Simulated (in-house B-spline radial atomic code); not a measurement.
**Hs²⁺: density, ELF and screening along the radius**

Aim: the shell structure of Hs²⁺ in the radial density, the electron localisation function and the screened nuclear charge, under several settings.

The numbers are computed with in-house B-spline radial atomic code version 1 (several methods, spin-polarised, as named in each step; spherical all-electron atom at the radial basis limit), except any that are marked as measured or tabulated.

**1. The atom as given**

- element: hassium (Z = 108)
- charge: +2
- electrons: 106
- configuration: [Rn] 5f14 6d5 7s1
- nucleus: point (non-relativistic runs) or finite (X2C runs)

The outer shells:

[Rn] 5f14 6d5 7s1
```
[Rn] core
5f [↑↓][↑↓][↑↓][↑↓][↑↓][↑↓][↑↓]
6d [↑ ][↑ ][↑ ][↑ ][↑ ]
7s [↑ ]
```

Where spins are not typed, each open shell is filled with up spins first.

**2. revTPSS, X2C, [Rn] 5f14 6d5 7s1**

The run's settings:

```ini
Z = 108
electrons = 106.0
configuration = [Rn] 5f14 6d5 7s1
hamiltonian = x2c
method = revtpss,revtpss
spin_polarised = True
nucleus = fermi
rms_radius = 5.966643181944908
mass_number = 269
atomic_mass = 269.133649
speed_of_light = 137.035999084
```

Launch:

```sh
$ python run_scf.py task.json out
```

task.json lists these runs, among others, and the program works through them in turn.

Main fields of the result record, rounded:

```text
{
  "status": "converged",
  "scf [iteration, energy, orbital gradient]": [
    [1, -42608.8607397, 0.168],
    [2, -42608.8666786, 0.00258],
    [3, -42608.8667414, 0.000803],
    [4, -42608.8667447, 0.000353],
    [5, -42608.8667449, 8.11e-05],
    [6, -42608.8667449, 4.7e-05],
    [7, -42608.866745, 1.52e-05],
    [8, -42608.866745, 9.82e-06],
    [9, -42608.866745, 2.04e-06],
    [10, -42608.866745, 8.75e-07]
  ],
  "energy [hartree]": {"total": -42608.866745, "kinetic": 58554.2580687, "nuclear": -115910.430778, "coulomb": 15408.0061186, "xc": -660.700153852},
  "orbitals [hartree, bohr; first row names the columns]": [
    ["name", "occ", "eps", "<r>", "<r^2>", "<1/r>", "r_max"],
    ["1s up", 1.0, -6364.3429, 0.0094683, 0.00013508, 209.68, 0.0046546],
    ["1s down", 1.0, -6364.3419, 0.0094683, 0.00013508, 209.68, 0.0046546],
    ["2s up", 1.0, -1271.7975, 0.042853, 0.002257, 51.918, 0.036542],
    ["2s down", 1.0, -1271.7923, 0.042853, 0.002257, 51.918, 0.036542],
    ["2p up", 3.0, -994.88449, 0.042425, 0.0022345, 31.124, 0.032273],
    ["2p down", 3.0, -994.8796, 0.042425, 0.0022344, 31.124, 0.032273],
    ["3s up", 1.0, -337.7386, 0.11378, 0.015006, 17.561, 0.10612],
    ["3s down", 1.0, -337.73677, 0.11378, 0.015006, 17.561, 0.10612],
    ["3p up", 3.0, -263.17976, 0.12137, 0.017241, 12.182, 0.11228],
    ["3p down", 3.0, -263.1778, 0.12137, 0.017241, 12.182, 0.11228],
    ["3d up", 5.0, -208.33247, 0.11315, 0.014962, 10.586, 0.093395],
    ["3d down", 5.0, -208.3284, 0.11315, 0.014962, 10.586, 0.093396],
    ["4s up", 1.0, -94.7886, 0.24467, 0.067814, 7.26, 0.23549],
    ["4s down", 1.0, -94.7842, 0.24467, 0.067815, 7.2597, 0.2355],
    ["4p up", 3.0, -70.470685, 0.26965, 0.082772, 5.4542, 0.25829],
    ["4p down", 3.0, -70.466798, 0.26964, 0.082769, 5.4542, 0.25829],
    ["4d up", 5.0, -49.882824, 0.28082, 0.090711, 4.7519, 0.26282],
    ["4d down", 5.0, -49.877892, 0.28081, 0.090705, 4.7519, 0.26282],
    ["5s up", 1.0, -23.989273, 0.48858, 0.26721, 3.2532, 0.47228],
    ["5s down", 1.0, -23.977926, 0.48864, 0.26728, 3.2529, 0.47228],
    ["5p up", 3.0, -15.954289, 0.55679, 0.3482, 2.5366, 0.53212],
    ["5p down", 3.0, -15.945267, 0.55691, 0.34833, 2.5359, 0.53219],
    ["4f up", 7.0, -31.125219, 0.26828, 0.083134, 4.3718, 0.22219],
    ["4f down", 7.0, -31.120345, 0.26827, 0.083125, 4.3719, 0.2222],
    ["5d up", 5.0, -8.6872589, 0.63811, 0.46185, 2.1096, 0.59154],
    ["5d down", 5.0, -8.6791023, 0.63788, 0.46138, 2.1097, 0.59168],
    ["6s up", 1.0, -4.5374658, 1.0328, 1.1902, 1.3709, 0.95859],
    ["6s down", 1.0, -4.4952078, 1.0244, 1.1699, 1.3847, 0.95518],
    ["6p up", 3.0, -2.5124541, 1.2873, 1.8582, 1.0214, 1.1574],
    ["6p down", 3.0, -2.4159311, 1.2679, 1.8029, 1.0411, 1.1459],
    ["5f up", 7.0, -2.2734439, 0.8059, 0.76485, 1.6224, 0.671],
    ["5f down", 7.0, -2.2491262, 0.79853, 0.74829, 1.6334, 0.67032],
    ["6d up", 5.0, -0.89314011, 1.8812, 4.046, 0.67618, 1.5698],
    ["7s up", 1.0, -0.91423913, 2.4567, 6.7254, 0.52699, 2.221]
  ],
  "sum_r [bohr^k]": {"-1": 1158.453, "1": 54.63276, "2": 61.13519},
  "radius_at_0.001 [bohr]": 3.939,
  "radius_enclosing_fraction [bohr]": {"0.5": 0.3119, "0.9": 1.216, "0.99": 2.654},
  "slater [hartree]": {"F0(6d up,6d up)": 0.48003, "F2(6d up,6d up)": 0.25676, "F4(6d up,6d up)": 0.17185, "F0(6d up,7s up)": 0.40585, "G2(6d up,7s up)": 0.14932, "F0(7s up,7s up)": 0.36632}
}
```

It took 0.9 s on 1 thread, shared host.

radius_at_0.001 is where the density falls to 0.001 electrons per bohr³. Meta-GGA runs start from a PBE run whose iterations are not counted.

Fields along the radius, from the same record (one point in 2):

| r (bohr) | 4πr²n (1/bohr) | ELF | screened charge r·V (e) | reduced gradient s | 4πr²(n↑−n↓) |
| --- | --- | --- | --- | --- | --- |
| 0.00288 | 174.8 | 0.9964 | 105.0 | 0.7841 | 0.006932 |
| 0.00455 | 189.7 | 0.9801 | 103.6 | 0.7898 | 0.005478 |
| 0.00718 | 173.2 | 0.8394 | 101.5 | 0.8332 | 0.001238 |
| 0.0113 | 143.8 | 0.3830 | 98.57 | 0.7227 | -0.002944 |
| 0.0179 | 160.8 | 0.4028 | 94.32 | 0.3367 | 0.002374 |
| 0.0283 | 219.9 | 0.7408 | 88.42 | 0.3388 | 0.03120 |
| 0.0447 | 195.8 | 0.5338 | 80.72 | 0.4898 | 0.1097 |
| 0.0707 | 189.1 | 0.4422 | 70.83 | 0.2012 | 0.1907 |
| 0.112 | 206.3 | 0.6569 | 58.82 | 0.3767 | -0.003505 |
| 0.176 | 150.0 | 0.3856 | 45.88 | 0.1888 | 0.1991 |
| 0.279 | 141.7 | 0.6661 | 32.52 | 0.4139 | 0.08732 |
| 0.440 | 65.89 | 0.3785 | 21.24 | 0.2402 | 0.5113 |
| 0.695 | 52.78 | 0.5781 | 11.69 | 0.4135 | 0.06073 |
| 1.10 | 21.72 | 0.4901 | 5.802 | 0.5215 | 1.697 |
| 1.74 | 7.110 | 0.4802 | 3.023 | 0.7885 | 3.755 |
| 2.74 | 1.566 | 0.4264 | 2.136 | 1.445 | 1.464 |
| 4.33 | 0.09242 | 0.06801 | 2.004 | 5.304 | 0.09222 |
| 6.84 | 0.0004455 | 0.0001570 | 2.000 | 44.80 | 0.0004455 |

**3. BLYP, X2C, [Rn] 5f14 6d5 7s1**

The settings differ from step 2 so:

```diff
@@ -4,3 +4,3 @@
 hamiltonian = x2c
-method = revtpss,revtpss
+method = b88,lyp
 spin_polarised = True
```

Results of the run:

```text
{
  "status": "converged",
  "iterations": 10,
  "energy [hartree]": {"total": -42616.6741267, "kinetic": 58581.1439488, "nuclear": -115937.445164, "coulomb": 15408.2035036, "xc": -668.576414736},
  "orbitals [hartree, bohr; first row names the columns]": [
    ["name", "occ", "eps", "<r>"],
    ["1s up", 1.0, -6362.3021, 0.0094694],
    ["1s down", 1.0, -6362.301, 0.0094694],
    ["2s up", 1.0, -1271.5748, 0.042856],
    ["2s down", 1.0, -1271.5688, 0.042855],
    ["2p up", 3.0, -994.9171, 0.042421],
    ["2p down", 3.0, -994.91186, 0.042421],
    ["3s up", 1.0, -337.63846, 0.11379],
    ["3s down", 1.0, -337.63625, 0.11379],
    ["3p up", 3.0, -263.15386, 0.12137],
    ["3p down", 3.0, -263.15162, 0.12137],
    ["3d up", 5.0, -208.34521, 0.11313],
    ["3d down", 5.0, -208.3412, 0.11313],
    ["4s up", 1.0, -94.707234, 0.24466],
    ["4s down", 1.0, -94.702381, 0.24467],
    ["4p up", 3.0, -70.414603, 0.26969],
    ["4p down", 3.0, -70.410153, 0.26969],
    ["4d up", 5.0, -49.859349, 0.28084],
    ["4d down", 5.0, -49.85411, 0.28083],
    ["5s up", 1.0, -23.97682, 0.48814],
    ["5s down", 1.0, -23.965428, 0.48816],
    ["5p up", 3.0, -15.92857, 0.55649],
    ["5p down", 3.0, -15.918311, 0.55651],
    ["4f up", 7.0, -31.116702, 0.26827],
    ["4f down", 7.0, -31.11173, 0.26826],
    ["5d up", 5.0, -8.6676592, 0.63792],
    ["5d down", 5.0, -8.6573041, 0.63759],
    ["6s up", 1.0, -4.5234297, 1.0305],
    ["6s down", 1.0, -4.4775855, 1.0242],
    ["6p up", 3.0, -2.4919225, 1.2841],
    ["6p down", 3.0, -2.4092953, 1.2721],
    ["5f up", 7.0, -2.2646316, 0.80533],
    ["5f down", 7.0, -2.2418945, 0.7994],
    ["6d up", 5.0, -0.87736983, 1.8905],
    ["7s up", 1.0, -0.90294867, 2.4755]
  ],
  "sum_r [bohr^k]": {"-1": 1158.779, "1": 54.69525, "2": 61.46077}
}
```

Wall time 0.52 s (1 thread, shared host).

Fields along the radius, from the same record (one point in 4):

| r (bohr) | 4πr²n (1/bohr) | ELF | screened charge r·V (e) | reduced gradient s | 4πr²(n↑−n↓) |
| --- | --- | --- | --- | --- | --- |
| 0.00288 | 174.9 | 0.9964 | 105.0 | 0.7844 | 0.006903 |
| 0.00720 | 173.0 | 0.8370 | 101.5 | 0.8332 | 0.001638 |
| 0.0180 | 161.5 | 0.4075 | 94.26 | 0.3339 | 0.004619 |
| 0.0449 | 195.3 | 0.5286 | 80.63 | 0.4894 | 0.1094 |
| 0.112 | 206.3 | 0.6566 | 58.82 | 0.3766 | 0.001746 |
| 0.280 | 140.8 | 0.6628 | 32.43 | 0.4171 | 0.08468 |
| 0.699 | 52.26 | 0.5743 | 11.60 | 0.4161 | 0.07437 |
| 1.75 | 6.974 | 0.4769 | 3.018 | 0.7921 | 3.687 |
| 4.36 | 0.09302 | 0.06890 | 2.004 | 5.311 | 0.09281 |

**4. PBE, X2C, [Xe] 4f14 5d10 5f14 6s2 6p5 6d5 6f1 7s1**

The settings differ from step 3 so:

```diff
@@ -2,5 +2,5 @@
 electrons = 106.0
-configuration = [Rn] 5f14 6d5 7s1
+configuration = [Xe] 4f14 5d10 5f14 6s2 6p5 6d5 6f1 7s1
 hamiltonian = x2c
-method = b88,lyp
+method = pbe,pbe
 spin_polarised = True
```

Results of the run:

```text
{
  "status": "converged",
  "iterations": 10,
  "energy [hartree]": {"total": -42612.6860381, "kinetic": 58573.3097685, "nuclear": -115894.438654, "coulomb": 15374.9523981, "xc": -666.509550947},
  "orbitals [hartree, bohr; first row names the columns]": [
    ["name", "occ", "eps", "<r>"],
    ["1s up", 1.0, -6362.1624, 0.0094697],
    ["1s down", 1.0, -6362.1583, 0.0094697],
    ["2s up", 1.0, -1271.8155, 0.042857],
    ["2s down", 1.0, -1271.8072, 0.042857],
    ["2p up", 3.0, -995.16002, 0.042423],
    ["2p down", 3.0, -995.15161, 0.042423],
    ["3s up", 1.0, -337.9609, 0.11379],
    ["3s down", 1.0, -337.95677, 0.11379],
    ["3p up", 3.0, -263.47292, 0.12137],
    ["3p down", 3.0, -263.46866, 0.12137],
    ["3d up", 5.0, -208.66671, 0.11313],
    ["3d down", 5.0, -208.66044, 0.11313],
    ["4s up", 1.0, -95.054208, 0.24466],
    ["4s down", 1.0, -95.046258, 0.24466],
    ["4p up", 3.0, -70.759084, 0.26967],
    ["4p down", 3.0, -70.751514, 0.26966],
    ["4d up", 5.0, -50.201035, 0.28081],
    ["4d down", 5.0, -50.192343, 0.2808],
    ["5s up", 1.0, -24.314712, 0.48826],
    ["5s down", 1.0, -24.296494, 0.48831],
    ["5p up", 3.0, -16.272327, 0.55657],
    ["5p down", 3.0, -16.256223, 0.55656],
    ["4f up", 7.0, -31.457939, 0.26826],
    ["4f down", 7.0, -31.44968, 0.26824],
    ["5d up", 5.0, -9.0125077, 0.63787],
    ["5d down", 5.0, -8.9946631, 0.63711],
    ["5f up", 7.0, -2.6039264, 0.80187],
    ["5f down", 7.0, -2.5631982, 0.79287],
    ["6s up", 1.0, -4.8532645, 1.027],
    ["6s down", 1.0, -4.7686117, 1.018],
    ["6p up", 3.0, -2.7986623, 1.2686],
    ["6p down", 2.0, -2.6612549, 1.2541],
    ["6d up", 5.0, -1.1132706, 1.7855],
    ["6f up", 1.0, -0.25125314, 4.5666],
    ["7s up", 1.0, -1.0675995, 2.3611]
  ],
  "sum_r [bohr^k]": {"-1": 1158.375, "1": 57.1854, "2": 80.44676}
}
```

Run time: 0.52 s. Hardware: 1 thread, shared host.

The record's radial tables, every 4th point:

| r (bohr) | 4πr²n (1/bohr) | ELF | screened charge r·V (e) | reduced gradient s | 4πr²(n↑−n↓) |
| --- | --- | --- | --- | --- | --- |
| 0.00337 | 183.0 | 0.9939 | 104.6 | 0.7794 | 0.009102 |
| 0.00887 | 158.0 | 0.6338 | 100.3 | 0.8243 | 0.01594 |
| 0.0233 | 197.5 | 0.6366 | 91.15 | 0.2890 | 0.07261 |
| 0.0614 | 175.4 | 0.3429 | 74.15 | 0.2941 | 0.2376 |
| 0.162 | 146.9 | 0.3309 | 48.39 | 0.2675 | 0.1814 |
| 0.425 | 65.97 | 0.3347 | 22.21 | 0.2750 | 0.8343 |
| 1.12 | 20.14 | 0.4677 | 6.008 | 0.5473 | 3.345 |
| 2.94 | 1.126 | 0.2055 | 2.361 | 1.562 | 1.100 |
| 7.74 | 0.04546 | 0.004870 | 2.007 | 3.860 | 0.04546 |

**5. LDA (VWN5), non-rel., [Xe] 4f14 5d10 5f14 6s2 6p5 6d5 7s1 8s1**

The run's settings:

```ini
Z = 108
electrons = 106.0
configuration = [Xe] 4f14 5d10 5f14 6s2 6p5 6d5 7s1 8s1
hamiltonian = nr
method = lda,vwn
spin_polarised = True
```

Results of the run:

```text
{
  "status": "converged",
  "iterations": 10,
  "energy [hartree]": {"total": -37544.2453518, "kinetic": 37535.6002037, "nuclear": -88946.4821102, "coulomb": 14420.0874958, "xc": -553.450941098},
  "orbitals [hartree, bohr; first row names the columns]": [
    ["name", "occ", "eps", "<r>"],
    ["1s up", 1.0, -5148.9133, 0.013991],
    ["1s down", 1.0, -5148.9099, 0.013991],
    ["2s up", 1.0, -923.62567, 0.058208],
    ["2s down", 1.0, -923.61644, 0.058208],
    ["2p up", 3.0, -898.6028, 0.048984],
    ["2p down", 3.0, -898.59422, 0.048984],
    ["3s up", 1.0, -246.30719, 0.14317],
    ["3s down", 1.0, -246.30188, 0.14317],
    ["3p up", 3.0, -233.577, 0.13522],
    ["3p down", 3.0, -233.5717, 0.13521],
    ["3d up", 5.0, -209.7025, 0.1164],
    ["3d down", 5.0, -209.69582, 0.1164],
    ["4s up", 1.0, -68.52026, 0.29726],
    ["4s down", 1.0, -68.51198, 0.29725],
    ["4p up", 3.0, -62.305077, 0.29435],
    ["4p down", 3.0, -62.296461, 0.29434],
    ["4d up", 5.0, -50.605354, 0.28583],
    ["4d down", 5.0, -50.596032, 0.28581],
    ["5s up", 1.0, -16.785297, 0.58686],
    ["5s down", 1.0, -16.768165, 0.58672],
    ["5p up", 3.0, -14.122394, 0.60265],
    ["5p down", 3.0, -14.104549, 0.60239],
    ["4f up", 7.0, -34.129986, 0.26469],
    ["4f down", 7.0, -34.121335, 0.26467],
    ["5d up", 5.0, -9.3067648, 0.64212],
    ["5d down", 5.0, -9.2858658, 0.64134],
    ["5f up", 7.0, -3.2726022, 0.76232],
    ["5f down", 7.0, -3.2364118, 0.757],
    ["6s up", 1.0, -3.3946029, 1.2565],
    ["6s down", 1.0, -3.2738154, 1.2479],
    ["6p up", 3.0, -2.5556989, 1.3676],
    ["6p down", 2.0, -2.4240455, 1.359],
    ["6d up", 5.0, -1.2588883, 1.7332],
    ["7s up", 1.0, -0.85952615, 2.8352],
    ["8s up", 1.0, -0.35551268, 5.7264]
  ],
  "sum_r [bohr^k]": {"-1": 823.5785, "1": 60.01801, "2": 96.44402}
}
```

It took 0.39 s on 1 thread, shared host.

The record's radial tables, every 4th point:

| r (bohr) | 4πr²n (1/bohr) | ELF | screened charge r·V (e) | reduced gradient s | 4πr²(n↑−n↓) |
| --- | --- | --- | --- | --- | --- |
| 0.00357 | 67.77 | 0.9965 | 105.1 | 0.4613 | 0.002801 |
| 0.00958 | 140.4 | 0.9072 | 100.8 | 0.6376 | 0.008987 |
| 0.0257 | 154.9 | 0.4363 | 91.23 | 0.2912 | 0.05865 |
| 0.0689 | 182.2 | 0.3948 | 72.80 | 0.3259 | 0.2453 |
| 0.185 | 151.6 | 0.3827 | 45.38 | 0.2268 | 0.3500 |
| 0.496 | 66.84 | 0.5076 | 19.10 | 0.1551 | 1.198 |
| 1.33 | 14.27 | 0.5616 | 5.007 | 0.5437 | 4.737 |
| 3.57 | 0.4019 | 0.03991 | 2.381 | 2.159 | 0.3967 |
| 9.56 | 0.02007 | 0.9999 | 2.001 | 7.752 | 0.02007 |

**6. PBE, X2C, [Xe] 4f14 5d10 5f14 6s2 6p5 6d5 7s1 8d1**

The run's settings:

```ini
Z = 108
electrons = 106.0
configuration = [Xe] 4f14 5d10 5f14 6s2 6p5 6d5 7s1 8d1
hamiltonian = x2c
method = pbe,pbe
spin_polarised = True
nucleus = fermi
rms_radius = 5.966643181944908
mass_number = 269
atomic_mass = 269.133649
speed_of_light = 137.035999084
```

Results of the run:

```text
{
  "status": "converged",
  "iterations": 10,
  "energy [hartree]": {"total": -42612.598189, "kinetic": 58573.25789, "nuclear": -115883.667147, "coulomb": 15364.2541311, "xc": -666.443062826},
  "orbitals [hartree, bohr; first row names the columns]": [
    ["name", "occ", "eps", "<r>"],
    ["1s up", 1.0, -6362.2624, 0.0094697],
    ["1s down", 1.0, -6362.2582, 0.0094697],
    ["2s up", 1.0, -1271.9159, 0.042857],
    ["2s down", 1.0, -1271.9074, 0.042857],
    ["2p up", 3.0, -995.26036, 0.042423],
    ["2p down", 3.0, -995.25182, 0.042423],
    ["3s up", 1.0, -338.06209, 0.11379],
    ["3s down", 1.0, -338.05801, 0.11379],
    ["3p up", 3.0, -263.57413, 0.12137],
    ["3p down", 3.0, -263.56993, 0.12137],
    ["3d up", 5.0, -208.7679, 0.11313],
    ["3d down", 5.0, -208.76162, 0.11313],
    ["4s up", 1.0, -95.155575, 0.24466],
    ["4s down", 1.0, -95.147569, 0.24466],
    ["4p up", 3.0, -70.860456, 0.26967],
    ["4p down", 3.0, -70.852828, 0.26966],
    ["4d up", 5.0, -50.302417, 0.28081],
    ["4d down", 5.0, -50.293656, 0.2808],
    ["5s up", 1.0, -24.416208, 0.48826],
    ["5s down", 1.0, -24.39798, 0.48831],
    ["5p up", 3.0, -16.373758, 0.55657],
    ["5p down", 3.0, -16.3577, 0.55655],
    ["4f up", 7.0, -31.559374, 0.26826],
    ["4f down", 7.0, -31.551091, 0.26824],
    ["5d up", 5.0, -9.1139078, 0.63788],
    ["5d down", 5.0, -9.0960838, 0.63711],
    ["5f up", 7.0, -2.7056442, 0.802],
    ["5f down", 7.0, -2.6646753, 0.79293],
    ["6s up", 1.0, -4.9556078, 1.0272],
    ["6s down", 1.0, -4.8701635, 1.0181],
    ["6p up", 3.0, -2.9018401, 1.2686],
    ["6p down", 2.0, -2.7635502, 1.2544],
    ["6d up", 5.0, -1.2139873, 1.7756],
    ["7s up", 1.0, -1.1603402, 2.337],
    ["8d up", 1.0, -0.21133043, 8.6152]
  ],
  "sum_r [bohr^k]": {"-1": 1158.276, "1": 61.16242, "2": 138.2589}
}
```

Wall time 0.52 s (1 thread, shared host).

Fields along the radius, from the same record (one point in 4):

| r (bohr) | 4πr²n (1/bohr) | ELF | screened charge r·V (e) | reduced gradient s | 4πr²(n↑−n↓) |
| --- | --- | --- | --- | --- | --- |
| 0.00397 | 188.2 | 0.9887 | 104.1 | 0.7821 | 0.009623 |
| 0.0110 | 144.9 | 0.4042 | 98.78 | 0.7403 | 0.02311 |
| 0.0306 | 224.0 | 0.7532 | 87.25 | 0.3690 | 0.08608 |
| 0.0849 | 214.8 | 0.6323 | 66.27 | 0.2133 | 0.2605 |
| 0.236 | 169.0 | 0.6964 | 37.27 | 0.2577 | 0.4360 |
| 0.655 | 58.01 | 0.6167 | 13.01 | 0.3783 | 0.1703 |
| 1.82 | 5.993 | 0.4851 | 3.455 | 0.8405 | 4.145 |
| 5.05 | 0.01453 | 0.0002355 | 2.384 | 18.12 | 0.01452 |
| 14.0 | 0.01660 | 0.01116 | 2.002 | 7.406 | 0.01660 |

**7. The runs side by side**

| run | total energy (hartree) | highest level (eV) | radius holding 50 / 90 / 99 % (bohr) | radius at n = 0.001 (bohr) | ELF minima on the full grid (bohr) |
| --- | --- | --- | --- | --- | --- |
| revTPSS, X2C, [Rn] 5f14 6d5 7s1 | -42608.8667 | -24.304 | 0.312 / 1.22 / 2.65 | 3.94 | 0.014, 0.056, 0.18, 0.35, 0.87 |
| BLYP, X2C, [Rn] 5f14 6d5 7s1 | -42616.6741 | -23.874 | 0.312 / 1.22 / 2.67 | 3.96 | 0.014, 0.057, 0.14, 0.35, 0.88 |
| PBE, X2C, [Xe] 4f14 5d10 5f14 6s2 6p5 6d5 6f1 7s1 | -42612.6860 | -6.837 | 0.312 / 1.23 / 3.17 | 4.50 | 0.014, 0.061, 0.16, 0.42, 0.88 |
| LDA (VWN5), non-rel., [Xe] 4f14 5d10 5f14 6s2 6p5 6d5 7s1 8s1 | -37544.2454 | -9.674 | 0.322 / 1.27 / 3.77 | 4.56 | 0.020, 0.069, 0.18, 0.39, 1.0, 3.6 |
| PBE, X2C, [Xe] 4f14 5d10 5f14 6s2 6p5 6d5 7s1 8d1 | -42612.5982 | -5.751 | 0.312 / 1.23 / 3.50 | 3.91 | 0.014, 0.066, 0.14, 0.39, 1.1, 5.0 |

In the first run ELF has 5 minima on the grid, which mark the borders between shells. On the record's full grid the screened charge (r times the electrostatic potential) falls from 107.8 near the nucleus to 2.00 at 8.6 bohr; far out it tends to the net charge, 2. The radius that holds 99 % of the electrons runs from 2.65 bohr (revTPSS, X2C, [Rn] 5f14 6d5 7s1) to 3.77 bohr (LDA (VWN5), non-rel., [Xe] 4f14 5d10 5f14 6s2 6p5 6d5 7s1 8s1). The grid is coarse (about 26 % a step), so the places of minima are rough. For X2C runs ELF uses the non-relativistic kinetic energy density, and the fields carry no picture-change correction.
